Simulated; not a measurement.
# MnCuO2 (C2/m): energies of magnetic orders, part 2 of 4

Which of a few magnetic orders of MnCuO2 (C2/m) is lowest at one geometry?

DFT PBE, scalar-relativistic, plane waves, PAW. The steps go on from the part before.

## 3. Ferromagnetic, larger cell

The input, input.yaml:

```yaml
crystal:
  lattice:
    - [5.7240346502, 0.0, 0.0341074411]
    - [0.0, 2.9087105967, 0.0]
    - [-1.4211991653, 0.0, 5.7243556186]
  atoms:
    - { symbol: Mn, position: [0.0, 0.0, 0.0], spin: 5.0 }
    - { symbol: Cu, position: [0.5, 0.0, 0.5], spin: 1.0 }
    - { symbol: O, position: [0.5923544336, 0.0, 0.8206320069] }
    - { symbol: O, position: [0.4076455664, 0.0, 0.1793679931] }
    - { symbol: Mn, position: [0.5, 0.5, 0.0], spin: 5.0 }
    - { symbol: Cu, position: [1.0, 0.5, 0.5], spin: 1.0 }
    - { symbol: O, position: [1.0923544336, 0.5, 0.8206320069] }
    - { symbol: O, position: [0.9076455664, 0.5, 0.1793679931] }
basis:
  ecutwfc: 420
  ecutrho_ratio: 4
kpoints:
  mp_grid: { grid: [6, 10, 6] }
hamiltonian:
  xc: pbe
  pseudopotentials: { kind: paw, frozen_core: stored }
scf:
  occupations: { method: gaussian, width: 0.05 }
  lower_state_search: "off"
output:
  forces: true
  stress: true
  eigenvalues: true
  populations: true
magnetization:
  spin_polarized: true
```

The run is started by

```
$ dft run input.yaml --threads 2 --pin off --max-ram 5120MiB --backend cpu --events-out ev --progress --plain --runs-dir out
```

Output:

```text
Warning: RAYON_NUM_THREADS=2 ignored (pool sized by the plan → 2); use --threads N
Engine: dft, x86_64-unknown-linux-gnu
Pseudopotentials: kind: paw
Pseudopotential: Mn, paw, valence charge 15, recommended cutoff 420 eV (normal), Mn.paw
Pseudopotential: Cu, paw, valence charge 19, recommended cutoff 420 eV (normal), Cu.paw
Pseudopotential: O, paw, valence charge 6, recommended cutoff 420 eV (normal), O.paw
Functional definition: PBE
  parameter kappa = 0.804
  parameter beta = 0.06672455060314922
  exchange = pbe_x(kappa = kappa, mu = beta*pi^2/3)
  correlation = pbe_c(beta = beta)
Crystal: 8 atoms, lattice volume = 95.449 Å³
Basis set: ecut = 420 eV, 1851 PW (Γ), exchange–correlation on 80×40×80 points (8 copies of the dense FFT grid, shifted against one another)
Bands: 63, of which v1, the nominal top of the filled ones, is band 46 counted from 1 (45 counted from 0)
Symmetry: 8 space group operations
Space group: C2/m (ITA 12), of the structure as read, at distance tolerance 4.6e-5 Å
Magnetic group: BNS 12.58 (UNI 65), of the structure as read, at distance tolerance 4.6e-5 Å
k-points: 120 of 360
Non-local potential: Mn, projectors of the file, l = 0: 3, l = 1: 2, l = 2: 3, l = 3: 1
Non-local potential: Cu, projectors of the file, l = 0: 3, l = 1: 2, l = 2: 3, l = 3: 1
Non-local potential: O, projectors of the file, l = 0: 2, l = 1: 2, l = 2: 1
PAW form: soft (Blöchl's): semilocal exchange-correlation on the pseudo side does not see the compensation charge
PAW one-centre angular grid: Mn, 590 points (default); XC on 64 Gauss nodes
PAW one-centre angular grid: Cu, 590 points (default); XC on 64 Gauss nodes
PAW one-centre angular grid: O, 110 points (default); XC on 64 Gauss nodes
Initial density: superposition of atomic densities (chi_scale 0.1, normalization cell, long waves kept (reshape's long-wave potential 0.20 eV rms))
Starting moments: Σ|m| = 12 μB on 4 of 8 sites
Initial wavefunctions: pseudopotential atomic-orbital guess
Functional: x = pbe(κ = 0.804, μ = 0.2195149727645171), c = pbe(β = 0.06672455060314922)
SCF iter   1: F=—  HF=-23319.512487 eV  |F-HF|=—  |Δ(HF+E_count)|=         —  Δρ=2.12e-1 (↑1.08e-1 ↓2.12e-1)  dr2=8.14e1  dr2_m=8.20e0  M=7.496 μB ∫|m|=7.505 μB  β_m=0.30  ethr=3.10e-3  ⟨swp⟩=5.5  Hψ=49777  notcnv=0  defer=47
preconditioner: auto → Kerker (q_TF=auto, 2.712 Å⁻¹)  [metal: Δε(μ)=0.001 eV  Ē_g=11.431 eV  σ=0.050 eV  W_gap=0.01  n_scr=32 (ndim 8)  ℏωp=29.4 eV  f_vac=0.002  D(μ)=7.55/eV (n_scr^D=84)]
spin=Collinear: Kerker preconditioning applied to the charge; magnetization (m = ρ↑ − ρ↓) channel mixes plain (no charge-response kernel on spin).
SCF iter   2: F=—  HF=-23318.117563 eV  |F-HF|=—  |Δ(HF+E_count)|=    1.39e0  Δρ=1.06e-1 (↑7.19e-2 ↓1.06e-1)  dr2=8.75e0  dr2_m=4.03e0  M=8.000 μB ∫|m|=8.165 μB  β_m=0.30  ethr=3.10e-3  ⟨swp⟩=3.3  Hψ=33056  notcnv=0  defer=1887
SCF iter   3: F=—  HF=-23316.770644 eV  |F-HF|=—  |Δ(HF+E_count)|=    1.35e0  Δρ=5.09e-2 (↑5.09e-2 ↓5.00e-2)  dr2=8.40e-1  dr2_m=1.86e0  M=8.000 μB ∫|m|=8.158 μB  β_m=0.30  ethr=3.10e-3  ⟨swp⟩=3.0  Hψ=31058  notcnv=0  defer=2016
SCF iter   4: F=—  HF=-23317.033246 eV  |F-HF|=—  |Δ(HF+E_count)|=   2.63e-1  Δρ=3.71e-2 (↑3.71e-2 ↓3.19e-2)  dr2=2.05e-1  dr2_m=9.45e-1  M=8.000 μB ∫|m|=8.137 μB  β_m=0.30  ethr=9.14e-4  ⟨swp⟩=2.8  Hψ=23210  notcnv=0  defer=2024
SCF iter   5: F=—  HF=-23317.282406 eV  |F-HF|=—  |Δ(HF+E_count)|=   2.49e-1  Δρ=2.59e-2 (↑2.59e-2 ↓2.20e-2)  dr2=7.24e-2  dr2_m=4.78e-1  M=8.000 μB ∫|m|=8.132 μB  β_m=0.30  ethr=2.23e-4  ⟨swp⟩=3.0  Hψ=27496  notcnv=0  defer=2024
SCF iter   6: F=—  HF=-23317.345867 eV  |F-HF|=—  |Δ(HF+E_count)|=   6.35e-2  Δρ=1.82e-2 (↑1.80e-2 ↓1.82e-2)  dr2=5.31e-2  dr2_m=2.76e-1  M=8.000 μB ∫|m|=8.124 μB  β_m=0.30  ethr=7.87e-5  ⟨swp⟩=2.7  Hψ=26503  notcnv=0  defer=2020
SCF iter   7: F=—  HF=-23317.383920 eV  |F-HF|=—  |Δ(HF+E_count)|=   3.81e-2  Δρ=1.38e-2 (↑1.27e-2 ↓1.38e-2)  dr2=1.21e-2  dr2_m=1.52e-1  M=8.000 μB ∫|m|=8.115 μB  β_m=0.30  ethr=5.77e-5  ⟨swp⟩=2.2  Hψ=18437  notcnv=0  defer=2013
Mixer restart at iter 7: flushing history
spin-set hold released at iteration 7 (site moments contracting): the magnetisation degrees of freedom join the quasi-Newton model from the next iteration; the mixer history was flushed
SCF iter   8: F=—  HF=-23317.404660 eV  |F-HF|=—  |Δ(HF+E_count)|=   2.07e-2  Δρ=9.90e-3 (↑9.90e-3 ↓9.69e-3)  dr2=2.77e-3  dr2_m=8.35e-2  M=8.000 μB ∫|m|=8.108 μB  β_m=0.65  ethr=1.32e-5  ⟨swp⟩=2.1  Hψ=22063  notcnv=0  defer=2013
SCF iter   9: F=—  HF=-23317.451137 eV  |F-HF|=—  |Δ(HF+E_count)|=   4.65e-2  Δρ=6.77e-3 (↑6.25e-3 ↓6.77e-3)  dr2=1.06e-1  dr2_m=2.66e-3  M=8.000 μB ∫|m|=8.094 μB  β_m=0.48  ethr=3.01e-6  ⟨swp⟩=2.5  Hψ=27670  notcnv=0  defer=2013
SCF iter  10: F=—  HF=-23317.432149 eV  |F-HF|=—  |Δ(HF+E_count)|=   1.90e-2  Δρ=9.37e-4 (↑9.37e-4 ↓3.84e-4)  dr2=6.49e-4  dr2_m=3.16e-4  M=8.000 μB ∫|m|=8.092 μB  β_m=0.54  ethr=3.01e-6  ⟨swp⟩=2.4  Hψ=28877  notcnv=0  defer=2021
SCF iter  11: F=—  HF=-23317.432273 eV  |F-HF|=—  |Δ(HF+E_count)|=   1.24e-4  Δρ=5.06e-4 (↑3.84e-4 ↓5.06e-4)  dr2=5.16e-4  dr2_m=1.02e-4  M=8.000 μB ∫|m|=8.090 μB  β_m=0.65  ethr=7.05e-7  ⟨swp⟩=2.4  Hψ=20438  notcnv=0  defer=2021
SCF iter  12: F=—  HF=-23317.432315 eV  |F-HF|=—  |Δ(HF+E_count)|=   4.18e-5  Δρ=2.15e-4 (↑2.15e-4 ↓1.03e-4)  dr2=1.37e-4  dr2_m=1.22e-5  M=8.000 μB ∫|m|=8.089 μB  β_m=0.79  ethr=5.60e-7  ⟨swp⟩=1.5  Hψ=16339  notcnv=0  defer=2021
SCF iter  13: F=—  HF=-23317.432324 eV  |F-HF|=—  |Δ(HF+E_count)|=   9.16e-6  Δρ=6.11e-5 (↑6.11e-5 ↓5.48e-5)  dr2=2.84e-5  dr2_m=1.56e-7  M=8.000 μB ∫|m|=8.089 μB  β_m=0.90  ethr=1.49e-7  ⟨swp⟩=2.0  Hψ=15213  notcnv=0  defer=2021
SCF iter  14: F=—  HF=-23317.432033 eV  |F-HF|=—  |Δ(HF+E_count)|=   2.91e-4  Δρ=5.62e-5 (↑5.62e-5 ↓3.95e-5)  dr2=7.43e-6  dr2_m=1.98e-7  M=8.000 μB ∫|m|=8.089 μB  β_m=0.84  ethr=3.09e-8  ⟨swp⟩=2.0  Hψ=19491  notcnv=0  defer=2021
SCF iter  15: F=—  HF=-23317.432032 eV  |F-HF|=—  |Δ(HF+E_count)|=   7.02e-7  Δρ=3.64e-5 (↑3.64e-5 ↓2.58e-5)  dr2=3.72e-6  dr2_m=5.38e-8  M=8.000 μB ∫|m|=8.089 μB  β_m=0.92  ethr=8.07e-9  ⟨swp⟩=2.1  Hψ=20126  notcnv=0  defer=2021
SCF iter  16: F=—  HF=-23317.432031 eV  |F-HF|=—  |Δ(HF+E_count)|=   4.46e-7  Δρ=4.32e-6 (↑4.32e-6 ↓4.24e-6)  dr2=5.30e-8  dr2_m=3.19e-10  M=8.000 μB ∫|m|=8.089 μB  β_m=0.81  ethr=1.09e-10  ⟨swp⟩=8.9  Hψ=72185  notcnv=0
SCF iter  17: F=-23317.432031 eV  HF=-23317.432031 eV  |F-HF|=1.14e-8  |Δ(HF+E_count)|=   1.42e-8  Δρ=4.12e-6 (↑2.56e-6 ↓4.12e-6)  dr2=3.15e-8  dr2_m=1.01e-9  M=8.000 μB ∫|m|=8.089 μB  ethr=5.76e-11  ⟨swp⟩=3.1  Hψ=38193  notcnv=0
SCF 1 converged in 17 iterations: F = -23317.432031 eV  dr2 = 3.15e-8
SCF converged after 17 iterations
Magnetization: 8.0000 μB (50.0000 up, 42.0000 down)
Absolute magnetization: 8.1179 μB (∫|ρ↑−ρ↓|, with the PAW one-centre terms)
Spin contamination: 0.0928 ħ² per cell (⟨S²⟩ above its minimum at these occupations)
Per-site moments (μB) at R_I (Å): [(3.225734659458084, 0.801662948745196), (0.00957647899158867, 0.7590035472093047), (0.06756767400629647, 0.759003547209305), (0.06756767400629633, 0.7590035472093047), (3.225734659458083, 0.8016629487451961), (0.009576478991588951, 0.7590035472093046), (0.06756767400629649, 0.7590035472093046), (0.06756767400629635, 0.7590035472093049)]
Free energy (F): -23317.432031 eV
Harris-Foulkes:  -23317.432031 eV  (|F-HF|=1.14e-8)
Internal energy: -23317.431994 eV  (E = F + TS)
E sigma→0 (E₀):  -23317.432013 eV
Entropy (-TS):   -0.000038 eV (-0.005 meV/atom)
Fermi energy:    10.849156 eV
--- Per-component energies (eV) ---
  E_band       = -1552.693192
  E_kinetic    = 1892.095622
  E_local      = -15513.040521  (includes V_loc(G=0)·N_el)
  E_nonlocal   = 1472.576674
  E_hartree    = 6568.899823
  E_xc         = -693.481959
  E_vxc        = -887.817160  (∫ρ·V_xc dr)
  E_paw        = -6565.865893  (= ΣΔE_a)
  E_vpaw       = -1654.337115  (= ΣTr[D̂ρ^β])
  E_aug_tail   = 0.010269  (compensation charges beyond the density's cutoff)
  E_ewald      = -10478.626009
  E_smearing   = -0.000038  (= −TS)
  E_closure    = 0.000000  (closes the sum)
  Σ components = -23317.432031   (vs F -23317.432031, Δ=0.00e0)
--- Forces (eV/Å), atoms counted from 1 ---
  atom   1  Mn     0.00000000     0.00000000    -0.00000000
  atom   2  Cu     0.00000000     0.00000000     0.00000000
  atom   3  O      0.00144981     0.00000000     0.00024859
  atom   4  O     -0.00144981    -0.00000000    -0.00024859
  atom   5  Mn     0.00000000     0.00000000     0.00000000
  atom   6  Cu    -0.00000000     0.00000000     0.00000000
  atom   7  O      0.00144981     0.00000000     0.00024859
  atom   8  O     -0.00144981    -0.00000000    -0.00024859
  max |Σ_I F_I| component: 1.73e-18 eV/Å
--- Stress (GPa, compression-positive) ---
       -0.001256       0.000000       0.008574
        0.000000       0.023700       0.000000
        0.008571       0.000000       0.025218
  P = ⅓ Tr σ = 0.0159 GPa (0.159 kbar)
--- Band table (eV; the first three rows and the last of 240) ---
  k-point 0 ↑: bands = ["-101.5473", "-101.5471", "-71.4700", "-71.4669", "-59.1274", "-59.1271", "-58.8555", "-58.8546", "-58.8242", "-58.8199", "-40.2653", "-40.2594", "-40.2178", "-40.2109", "-40.0723", "-40.0434", "-9.5678", "-8.8592", "-8.3224", "-8.2315", "2.3491", "2.6583", "4.2822", "4.3791", "4.4438", "4.5129", "4.5745", "6.4315", "6.5041", "6.7090", "6.8733", "7.2042", "7.4895", "7.5033", "7.5498", "7.7575", "7.8255", "8.1200", "8.2014", "8.2650", "8.3216", "8.3958", "8.5262", "8.5359", "8.5812", "8.8757", "8.9326", "9.2720", "10.1711", "10.8033", "12.2053", "12.2466", "12.3011", "12.9736", "15.9091", "16.2478", "17.9612", "19.0546", "20.8519", "21.7963", "21.8755", "22.5667", "24.0876"]
  k-point 1 ↑: bands = ["-101.5473", "-101.5471", "-71.4700", "-71.4669", "-59.1274", "-59.1271", "-58.8555", "-58.8546", "-58.8243", "-58.8199", "-40.2653", "-40.2594", "-40.2178", "-40.2109", "-40.0723", "-40.0434", "-9.5356", "-8.8312", "-8.3546", "-8.2793", "2.5236", "2.7412", "4.0873", "4.4015", "4.4675", "4.6010", "4.7034", "6.0643", "6.1216", "6.7363", "6.7418", "7.2869", "7.2977", "7.3820", "7.5614", "7.7678", "7.8492", "8.1216", "8.2256", "8.3090", "8.4670", "8.5665", "8.6523", "8.6883", "8.7828", "8.8756", "8.9513", "9.3146", "10.1311", "10.7258", "12.1316", "12.1809", "12.5217", "12.9689", "15.8108", "16.0540", "17.9297", "19.2034", "20.9048", "21.0452", "22.5878", "22.7886", "24.1390"]
  k-point 2 ↑: bands = ["-101.5473", "-101.5471", "-71.4700", "-71.4669", "-59.1275", "-59.1271", "-58.8555", "-58.8547", "-58.8243", "-58.8200", "-40.2653", "-40.2594", "-40.2178", "-40.2109", "-40.0723", "-40.0434", "-9.4633", "-8.7592", "-8.4349", "-8.3824", "2.9482", "2.9760", "3.8320", "4.4493", "4.5202", "4.6591", "4.9414", "5.2555", "5.6501", "6.5155", "6.7777", "6.9893", "7.0088", "7.5812", "7.6006", "7.7745", "7.8525", "8.1230", "8.2234", "8.4415", "8.5640", "8.5925", "8.8750", "8.9110", "8.9851", "9.1219", "9.1504", "9.4802", "10.0158", "10.5217", "11.9727", "12.0371", "12.9821", "13.1294", "15.4344", "15.6113", "17.9820", "19.4836", "20.4027", "21.2566", "22.6184", "23.5757", "24.0966"]
  k-point 119 ↓: bands = ["-101.5385", "-101.5385", "-67.3651", "-67.3651", "-59.1101", "-59.1101", "-58.8722", "-58.8722", "-58.8053", "-58.8053", "-36.5386", "-36.5386", "-36.4392", "-36.4392", "-35.6195", "-35.6195", "-8.3543", "-8.3543", "-8.1995", "-8.1995", "3.6156", "3.6156", "4.5551", "4.5551", "4.8754", "4.8754", "5.8065", "5.8065", "5.9540", "5.9540", "6.8444", "6.8444", "7.8813", "7.8813", "8.5147", "8.5147", "8.8517", "8.8517", "8.9044", "8.9044", "9.6760", "9.6760", "11.4886", "11.4886", "12.0985", "12.0985", "12.2331", "12.2331", "13.0475", "13.0475", "13.5756", "13.5756", "13.6037", "13.6037", "17.1759", "17.1759", "18.9308", "18.9308", "21.3809", "21.3809", "22.1789", "22.1789", "22.6675"]
--- Löwdin populations: 8 sites ---
  site symbol       q [e]    m [muB]
     0     Mn     13.6775     3.7223
     1     Cu     18.4065     0.0351
     2      O      6.8654     0.1072
     3      O      6.8654     0.1072
     4     Mn     13.6775     3.7223
     5     Cu     18.4065     0.0351
     6      O      6.8654     0.1072
     7      O      6.8654     0.1072
  spilling = 0.004027 (of n_electrons = 92.000000)
```

Run time: 21 s. Hardware: 2 threads of AMD EPYC 9R45 (Zen 5), shared host; peak memory 1.1 GiB.

This gives: volume 11.931 Å³/atom, pressure 0.02 GPa, gap on the mesh 0.10 eV, moments in the atoms' spheres Mn 3.23; O 0.07 μB.

(Part 2 of 4 ends here.)
